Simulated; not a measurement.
# SmHfBr: from a guess to a relaxed structure, part 3 of 4

The task: take a trial cell of SmHfBr to zero force and stress.

DFT PBE, scalar-relativistic, plane waves, PAW; 4f electrons in the core of a trivalent norm-conserving potential.

### Step 4. Another rough relaxation

The end of the coarse run is made exact in the group found at a tolerance of 0.06 Å and reduced to its primitive cell.

input.yaml reads:

```yaml
crystal:
  lattice:
    - [5.4586352156, 0.0, 0.0]
    - [-2.7293176078, 4.7273167667, 0.0]
    - [0.0, 0.0, 3.1574922388]
  atoms:
    - { symbol: Sm, position: [0.6666666667, 0.3333333333, 0.5] }
    - { symbol: Hf, position: [0.3333333333, 0.6666666667, 0.5] }
    - { symbol: Br, position: [0.0, 0.0, 0.0] }
basis:
  ecutwfc: 690
kpoints:
  mp_grid: { grid: [6, 6, 6] }
hamiltonian:
  xc: pbe
  pseudopotentials:
    kind: paw
    paw: { Sm: "pseudopotentials/pbe/nc/lanthanide_3plus/Sm.nc.paw" }
scf:
  occupations: { method: gaussian, width: 0.1 }
  lower_state_search: "off"
output:
  forces: true
  stress: true
  eigenvalues: true
relax:
  adjacent_minimum: "off"
  f_tol: 0.04
  max_steps: 70
  cell: { stress_tol: 0.4 }
```

Launch:

```
$ dft run input.yaml --threads 1 --pin off --max-ram 2560MiB --backend cpu --events-out ev --progress --plain --runs-dir out
```

Log:

```text
Warning: RAYON_NUM_THREADS=1 ignored (pool sized by the plan → 1); use --threads N
Sm: read from a norm-conserving record beside PAW files; such a site has no one-centre terms, and under a hybrid no exact exchange with its core (scaled_semilocal), whatever hamiltonian.pseudopotentials.frozen_core_exchange says
Engine: dft, aarch64-unknown-linux-gnu
Pseudopotentials: kind: paw
Pseudopotential: Sm, nc, valence charge 11, recommended cutoff 680.284656 eV (normal), <dir>
Pseudopotential: Hf, paw, valence charge 26, recommended cutoff 420 eV (normal), Hf.paw
Pseudopotential: Br, paw, valence charge 7, recommended cutoff 420 eV (normal), Br.paw
Functional definition: PBE
  parameter kappa = 0.804
  parameter beta = 0.06672455060314922
  exchange = pbe_x(kappa = kappa, mu = beta*pi^2/3)
  correlation = pbe_c(beta = beta)
Crystal: 3 atoms, lattice volume = 81.478 Å³
Basis set: ecut = 690 eV, 3379 PW (Γ), exchange–correlation on 96×96×60 points (8 copies of the dense FFT grid, shifted against one another)
Bands: 27, of which v1, the nominal top of the filled ones, is band 22 counted from 1 (21 counted from 0)
Symmetry: 12 space group operations
Space group: P-6m2 (ITA 187), of the structure as read, at distance tolerance 4.3e-5 Å
k-points: 28 of 216 (time reversal used)
Non-local potential: Sm, projectors of the file, l = 0: 2, l = 1: 2, l = 2: 2, l = 3: 1
Non-local potential: Hf, projectors of the file, l = 0: 3, l = 1: 2, l = 2: 2, l = 3: 3
Non-local potential: Br, projectors of the file, l = 0: 2, l = 1: 2, l = 2: 2
PAW form: soft (Blöchl's): semilocal exchange-correlation on the pseudo side does not see the compensation charge
PAW one-centre angular grid: Hf, 590 points (default); XC on 64 Gauss nodes
PAW one-centre angular grid: Br, 110 points (default); XC on 64 Gauss nodes
Initial density: superposition of atomic densities (chi_scale 0.1, normalization cell, long waves kept (reshape's long-wave potential 0.00 eV rms))
Initial wavefunctions: pseudopotential atomic-orbital guess
Functional: x = pbe(κ = 0.804, μ = 0.2195149727645171), c = pbe(β = 0.06672455060314922)
SCF iter   1: F=—  HF=-19601.018868 eV  |F-HF|=—  |Δ(HF+E_count)|=         —  Δρ=1.30e-1  dr2=5.21e1  ethr=3.10e-3  ⟨swp⟩=5.5  Hψ=2851  notcnv=0
preconditioner: auto → Kerker (q_TF=auto, 2.462 Å⁻¹)  [metal: Δε(μ)=0.067 eV  Ē_g=12.507 eV  σ=0.100 eV  W_gap=0.35  n_scr=26 (ndim 8)  ℏωp=24.0 eV  f_vac=0.000  D(μ)=3.09/eV (n_scr^D=26)]
SCF iter   2: F=—  HF=-19593.816860 eV  |F-HF|=—  |Δ(HF+E_count)|=    7.20e0  Δρ=2.73e-2  dr2=2.35e0  ethr=3.10e-3  ⟨swp⟩=3.4  Hψ=1773  notcnv=0  defer=10
SCF iter   3: F=—  HF=-19593.377458 eV  |F-HF|=—  |Δ(HF+E_count)|=   4.39e-1  Δρ=1.60e-2  dr2=6.90e-1  ethr=3.10e-3  ⟨swp⟩=2.3  Hψ=1496  notcnv=0  defer=5
SCF iter   4: F=—  HF=-19593.235157 eV  |F-HF|=—  |Δ(HF+E_count)|=   1.42e-1  Δρ=1.05e-2  dr2=2.55e-1  ethr=1.57e-3  ⟨swp⟩=2.1  Hψ=1259  notcnv=0  defer=5
SCF iter   5: F=—  HF=-19593.164308 eV  |F-HF|=—  |Δ(HF+E_count)|=   7.08e-2  Δρ=4.07e-3  dr2=1.96e-2  ethr=5.79e-4  ⟨swp⟩=2.6  Hψ=1517  notcnv=0  defer=5
SCF iter   6: F=—  HF=-19593.158722 eV  |F-HF|=—  |Δ(HF+E_count)|=   5.59e-3  Δρ=1.27e-3  dr2=1.60e-3  ethr=4.45e-5  ⟨swp⟩=2.8  Hψ=1355  notcnv=0  defer=5
SCF iter   7: F=—  HF=-19593.158335 eV  |F-HF|=—  |Δ(HF+E_count)|=   3.87e-4  Δρ=5.10e-4  dr2=2.92e-4  ethr=3.63e-6  ⟨swp⟩=2.3  Hψ=1425  notcnv=0  defer=5
SCF iter   8: F=—  HF=-19593.158349 eV  |F-HF|=—  |Δ(HF+E_count)|=   1.45e-5  Δρ=1.27e-4  dr2=1.97e-5  ethr=6.63e-7  ⟨swp⟩=2.0  Hψ=1371  notcnv=0  defer=5
SCF iter   9: F=—  HF=-19593.158354 eV  |F-HF|=—  |Δ(HF+E_count)|=   4.50e-6  Δρ=3.76e-5  dr2=1.89e-6  ethr=4.49e-8  ⟨swp⟩=2.3  Hψ=1371  notcnv=0  defer=5
SCF iter  10: F=—  HF=-19593.158354 eV  |F-HF|=—  |Δ(HF+E_count)|=   2.52e-7  Δρ=9.59e-6  dr2=6.89e-8  ethr=2.27e-10  ⟨swp⟩=7.0  Hψ=4696  notcnv=0
SCF iter  11: F=-19593.158354 eV  HF=-19593.158354 eV  |F-HF|=5.74e-9  |Δ(HF+E_count)|=   3.70e-8  Δρ=1.86e-6  dr2=3.20e-9  ethr=1.57e-10  ⟨swp⟩=4.6  Hψ=2635  notcnv=0
SCF 1 converged in 11 iterations: F = -19593.158354 eV  dr2 = 3.20e-9
relax step   1: F+E_penalty+E_count = -19593.15835352 eV  Δ(F+E_penalty+E_count) = +0.000e0 eV  max|allowed force component| = 6.476e-17 eV/Å  Δτ_max = 0.0000 Å  P = +0.286 GPa  Ω = 81.478 Å³  (11 SCF iters, dr2 threshold 1.00e-7 eV, accepted)
Crystal: 3 atoms, lattice volume = 82.071 Å³
Basis set: ecut = 690 eV, 3391 PW (Γ), exchange–correlation on 96×96×60 points (8 copies of the dense FFT grid, shifted against one another)
Initial density: handed on by an earlier stage of this run
Initial wavefunctions: those handed on with the density
iter 1 solved again at ethr=1.21e-5 eV; its pass at ethr=3.10e-3 eV (dr2=5.31e-3 eV) is discarded
SCF iter   1: F=—  HF=-19593.162385 eV  |F-HF|=—  |Δ(HF+E_count)|=         —  Δρ=1.76e-3  dr2=5.02e-3  ethr=1.21e-5  ⟨swp⟩=2.2  Hψ=4407  notcnv=0
preconditioner: auto → Kerker (q_TF=auto, 2.459 Å⁻¹)  [metal: Δε(μ)=0.045 eV  Ē_g=12.156 eV  σ=0.100 eV  W_gap=0.24  n_scr=26 (ndim 8)  ℏωp=23.9 eV  f_vac=0.000  D(μ)=5.31/eV (n_scr^D=56)]
SCF iter   2: F=—  HF=-19593.161507 eV  |F-HF|=—  |Δ(HF+E_count)|=   8.78e-4  Δρ=9.92e-4  dr2=1.87e-3  ethr=1.14e-5  ⟨swp⟩=1.2  Hψ=765  notcnv=0
SCF iter   3: F=—  HF=-19593.161020 eV  |F-HF|=—  |Δ(HF+E_count)|=   4.87e-4  Δρ=2.35e-4  dr2=1.03e-4  ethr=4.24e-6  ⟨swp⟩=2.0  Hψ=1003  notcnv=0
SCF iter   4: F=—  HF=-19593.160999 eV  |F-HF|=—  |Δ(HF+E_count)|=   2.04e-5  Δρ=9.53e-5  dr2=1.77e-5  ethr=2.35e-7  ⟨swp⟩=2.1  Hψ=1195  notcnv=0
SCF iter   5: F=—  HF=-19593.160997 eV  |F-HF|=—  |Δ(HF+E_count)|=   2.01e-6  Δρ=5.66e-5  dr2=4.33e-6  ethr=4.02e-8  ⟨swp⟩=2.7  Hψ=1418  notcnv=0
SCF iter   6: F=—  HF=-19593.160993 eV  |F-HF|=—  |Δ(HF+E_count)|=   3.76e-6  Δρ=2.22e-5  dr2=4.78e-7  ethr=9.83e-9  ⟨swp⟩=2.8  Hψ=1445  notcnv=0
SCF iter   7: F=-19593.160994 eV  HF=-19593.160994 eV  |F-HF|=2.63e-9  |Δ(HF+E_count)|=   5.79e-8  Δρ=5.04e-6  dr2=2.34e-8  ethr=6.82e-10  ⟨swp⟩=6.5  Hψ=3513  notcnv=0
SCF 2 converged in 7 iterations: F = -19593.160994 eV  dr2 = 2.34e-8
relax step   2: F+E_penalty+E_count = -19593.16099351 eV  Δ(F+E_penalty+E_count) = -2.640e-3 eV  max|allowed force component| = 4.934e-17 eV/Å  Δτ_max = 0.0000 Å  P = -0.161 GPa  Ω = 82.071 Å³  energy of the carried Pulay correction = -5.234e-6 eV  (7 SCF iters, dr2 threshold 3.00e-7 eV, accepted)
Crystal: 3 atoms, lattice volume = 81.837 Å³
Basis set: ecut = 690 eV, 3367 PW (Γ), exchange–correlation on 96×96×60 points (8 copies of the dense FFT grid, shifted against one another)
iter 1 solved again at ethr=9.82e-7 eV; its pass at ethr=3.10e-3 eV (dr2=4.32e-4 eV) is discarded
SCF iter   1: F=—  HF=-19593.161513 eV  |F-HF|=—  |Δ(HF+E_count)|=         —  Δρ=4.71e-4  dr2=4.61e-4  ethr=9.82e-7  ⟨swp⟩=3.0  Hψ=4163  notcnv=0
preconditioner: auto → Kerker (q_TF=auto, 2.460 Å⁻¹)  [metal: Δε(μ)=0.045 eV  Ē_g=12.150 eV  σ=0.100 eV  W_gap=0.25  n_scr=26 (ndim 8)  ℏωp=23.9 eV  f_vac=0.000  D(μ)=5.31/eV (n_scr^D=56)]
SCF iter   2: F=—  HF=-19593.161437 eV  |F-HF|=—  |Δ(HF+E_count)|=   7.63e-5  Δρ=2.61e-4  dr2=1.67e-4  ethr=9.82e-7  ⟨swp⟩=1.4  Hψ=768  notcnv=0
SCF iter   3: F=—  HF=-19593.161392 eV  |F-HF|=—  |Δ(HF+E_count)|=   4.49e-5  Δρ=7.64e-5  dr2=1.30e-5  ethr=3.80e-7  ⟨swp⟩=2.0  Hψ=1020  notcnv=0
SCF iter   4: F=—  HF=-19593.161391 eV  |F-HF|=—  |Δ(HF+E_count)|=   7.38e-7  Δρ=5.35e-5  dr2=4.10e-6  ethr=2.95e-8  ⟨swp⟩=2.6  Hψ=1403  notcnv=0
SCF iter   5: F=—  HF=-19593.161388 eV  |F-HF|=—  |Δ(HF+E_count)|=   3.37e-6  Δρ=2.04e-5  dr2=5.10e-7  ethr=9.31e-9  ⟨swp⟩=2.6  Hψ=1415  notcnv=0
SCF iter   6: F=-19593.161388 eV  HF=-19593.161388 eV  |F-HF|=6.91e-9  |Δ(HF+E_count)|=   4.46e-8  Δρ=5.91e-6  dr2=2.71e-8  ethr=6.82e-10  ⟨swp⟩=6.0  Hψ=3346  notcnv=0
SCF 3 converged in 6 iterations: F = -19593.161388 eV  dr2 = 2.71e-8
relax step   3: F+E_penalty+E_count = -19593.16138775 eV  Δ(F+E_penalty+E_count) = -3.942e-4 eV  max|allowed force component| = 4.934e-17 eV/Å  Δτ_max = 0.0000 Å  P = -0.019 GPa  Ω = 81.837 Å³  energy of the carried Pulay correction = -3.104e-6 eV  (6 SCF iters, dr2 threshold 3.00e-7 eV, accepted)
Initial wavefunctions: pseudopotential atomic-orbital guess (no wavefunctions were taken with the density)
iter 1 solved again at ethr=1.12e-8 eV; its pass at ethr=3.10e-3 eV (dr2=4.95e-6 eV) is discarded
SCF iter   1: F=—  HF=-19593.161389 eV  |F-HF|=—  |Δ(HF+E_count)|=         —  Δρ=6.56e-6  dr2=2.71e-8  ethr=1.12e-8  ⟨swp⟩=5.9  Hψ=6375  notcnv=0
preconditioner: auto → Kerker (q_TF=auto, 2.460 Å⁻¹)  [metal: Δε(μ)=0.043 eV  Ē_g=12.153 eV  σ=0.100 eV  W_gap=0.23  n_scr=26 (ndim 8)  ℏωp=23.9 eV  f_vac=0.000  D(μ)=5.30/eV (n_scr^D=56)]
SCF iter   2: F=—  HF=-19593.161392 eV  |F-HF|=—  |Δ(HF+E_count)|=   3.06e-6  Δρ=4.27e-6  dr2=1.41e-8  ethr=6.17e-11  ⟨swp⟩=3.1  Hψ=1619  notcnv=0
SCF iter   3: F=—  HF=-19593.161392 eV  |F-HF|=—  |Δ(HF+E_count)|=   8.77e-9  Δρ=1.59e-6  dr2=3.89e-9  ethr=3.21e-11  ⟨swp⟩=2.1  Hψ=1245  notcnv=0
SCF iter   4: F=-19593.161392 eV  HF=-19593.161392 eV  |F-HF|=1.46e-11  |Δ(HF+E_count)|=   1.99e-9  Δρ=7.82e-7  dr2=3.62e-10  ethr=4.36e-12  ⟨swp⟩=6.7  Hψ=3474  notcnv=0
SCF 4 converged in 4 iterations: F = -19593.161392 eV  dr2 = 3.62e-10
relax step   4: F+E_penalty+E_count = -19593.16139228 eV  Δ(F+E_penalty+E_count) = -4.532e-6 eV  max|allowed force component| = 5.551e-17 eV/Å  Δτ_max = 0.0000 Å  P = -0.019 GPa  Ω = 81.837 Å³  stress off target by 3.23e-2 GPa  SCF on the basis re-selected at this cell (its energy is not comparable with the rows above)  (4 SCF iters)
basis re-selected at this cell: Δ(F+E_penalty+E_count) = -4.532e-6 eV, ΔP = +0.000 GPa vs the last step (what re-selecting the basis moved, of the pressure what is left beyond the Pulay correction that the steps carried, after the strain that the cell walked since its last selection, with what the two solves' SCF thresholds leave and, on support functions, any second-order correction that the steps lacked; it is no measure of the basis error at this ecutwfc). This SCF's stress stands 3.23e-2 GPa from its target on what of the cell is left free (relax.cell.stress_tol is 4.00e-1 GPa) and its largest allowed force component is 5.55e-17 eV/Å (relax.f_tol is 4.00e-2 eV/Å): within both
SCF converged after 4 iterations
Free energy (F): -19593.161392 eV
Harris-Foulkes:  -19593.161392 eV  (|F-HF|=1.46e-11)
Internal energy: -19593.134890 eV  (E = F + TS)
E sigma→0 (E₀):  -19593.148141 eV
Entropy (-TS):   -0.026502 eV (-8.834 meV/atom)
Fermi energy:    12.035289 eV
--- Per-component energies (eV) ---
  E_band       = -230.110659
  E_kinetic    = 817.106899
  E_local      = -7616.057456  (includes V_loc(G=0)·N_el)
  E_nonlocal   = -1140.916773
  E_hartree    = 3427.392602
  E_xc         = -834.638467
  E_vxc        = -554.641522  (∫ρ·V_xc dr)
  E_paw        = -9174.743593  (= ΣΔE_a)
  E_vpaw       = 1409.613743  (= ΣTr[D̂ρ^β])
  E_aug_tail   = 0.000000  (compensation charges beyond the density's cutoff)
  E_ewald      = -5071.278102
  E_smearing   = -0.026502  (= −TS)
  E_closure    = -0.000000  (closes the sum)
  Σ components = -19593.161392   (vs F -19593.161392, Δ=0.00e0)
--- Forces (eV/Å), atoms counted from 1 ---
  atom   1  Sm    -0.00000000    -0.00000000     0.00000000
  atom   2  Hf    -0.00000000     0.00000000     0.00000000
  atom   3  Br     0.00000000     0.00000000     0.00000000
  max |Σ_I F_I| component: 5.55e-17 eV/Å
--- Stress (GPa, compression-positive) ---
       -0.012114      -0.000000       0.000000
       -0.000000      -0.012114       0.000000
        0.000000       0.000000      -0.032251
  P = ⅓ Tr σ = -0.0188 GPa (-0.188 kbar)
--- Band table (eV; the first three rows and the last of 28) ---
  k-point 0: bands = ["-50.5993", "-29.1187", "-19.2763", "-19.2763", "-18.9712", "-8.5774", "-8.5774", "-7.9035", "-4.3295", "-0.5921", "-0.5915", "-0.5782", "-0.5782", "-0.5752", "-0.5752", "-0.5401", "6.9367", "6.9367", "8.1468", "10.4662", "11.1499", "11.5886", "12.4674", "12.4674", "14.6819", "14.6819", "14.8797"]
  k-point 1: bands = ["-50.5949", "-29.0848", "-19.2665", "-19.2665", "-19.0677", "-8.5337", "-8.5337", "-8.2788", "-4.1452", "-0.5921", "-0.5913", "-0.5773", "-0.5773", "-0.5719", "-0.5719", "-0.5511", "7.1486", "7.1486", "8.2428", "9.5027", "12.0308", "12.1151", "12.1151", "12.8009", "13.8481", "13.8481", "14.4998"]
  k-point 2: bands = ["-50.5859", "-29.0160", "-19.2561", "-19.2467", "-19.2467", "-8.9595", "-8.4443", "-8.4443", "-3.7388", "-0.5922", "-0.5909", "-0.5815", "-0.5815", "-0.5708", "-0.5591", "-0.5591", "6.6153", "7.6479", "7.6479", "10.8369", "11.1018", "11.1018", "13.0544", "13.3547", "13.3547", "13.7658", "13.7658"]
  k-point 27: bands = ["-50.5814", "-28.9822", "-19.3476", "-19.2385", "-19.2303", "-9.2666", "-8.4175", "-8.3940", "-3.5410", "-0.5920", "-0.5895", "-0.5826", "-0.5818", "-0.5810", "-0.5529", "-0.5520", "6.1456", "7.5315", "7.7548", "10.5326", "11.4946", "12.3685", "12.4874", "12.8617", "13.1162", "14.0553", "14.5858"]
--- Relaxed structure (3 steps of the walk, 3 accepted, 1 SCFs on fresh bases) ---
  F+E_penalty+E_count = -19593.16139228 eV   max|allowed force component| = 5.551e-17 eV/Å   (the final SCF, on the basis selected at the relaxed cell)
  cell:  # Å, volume = 81.8374 Å³
    - [5.444617046858399, -5.1733229195757995e-33, 0.0]
    - [-2.7223085234291995, 4.715176676457183, 0.0]
    - [0.0, 0.0, 3.18776716825584]
  atoms:
    - { symbol: Sm, position: [0.6666666666666665, 0.33333333333333326, 0.5] }
    - { symbol: Hf, position: [0.33333333333333326, 0.6666666666666665, 0.5] }
    - { symbol: Br, position: [1.8818372778204778e-34, 4.390914757899604e-34, 0.0] }
```

It took 54 s on 1 thread of Arm Neoverse V2, shared host; peak memory 0.4 GiB.

Relaxation path:

| step | energy from step 1 (eV/cell) | largest force component (eV/Å) | pressure (GPa) | volume (Å³) |
| --- | --- | --- | --- | --- |
| 1 | 0.0000 | 0.0000 | 0.29 | 81.48 |
| 2 | -0.0026 | 0.0000 | -0.16 | 82.07 |
| 3 | -0.0030 | 0.0000 | -0.02 | 81.84 |
| 4 | -0.0030 | 0.0000 | -0.02 | 81.84 |

Step 1 is the start. Step 4 repeats the geometry before it on a plane-wave basis chosen anew for that cell, so its energy need not be comparable with the rows above.

|  | before | after | change |
| --- | --- | --- | --- |
| a (Å) | 5.459 | 5.445 | -0.3 % |
| b (Å) | 5.459 | 5.445 | -0.3 % |
| c (Å) | 3.157 | 3.188 | +1.0 % |
| volume (Å³/atom) | 27.16 | 27.28 | +0.4 % |
| shortest distance (Å) | 3.152 | 3.143 | -0.3 % |
| space group (0.01 Å) | P-6m2 | P-6m2 | same |

Forces and stress were held to the start's 12 operations: a distortion of lower symmetry was not tested.

(Part 3 of 4 ends here.)
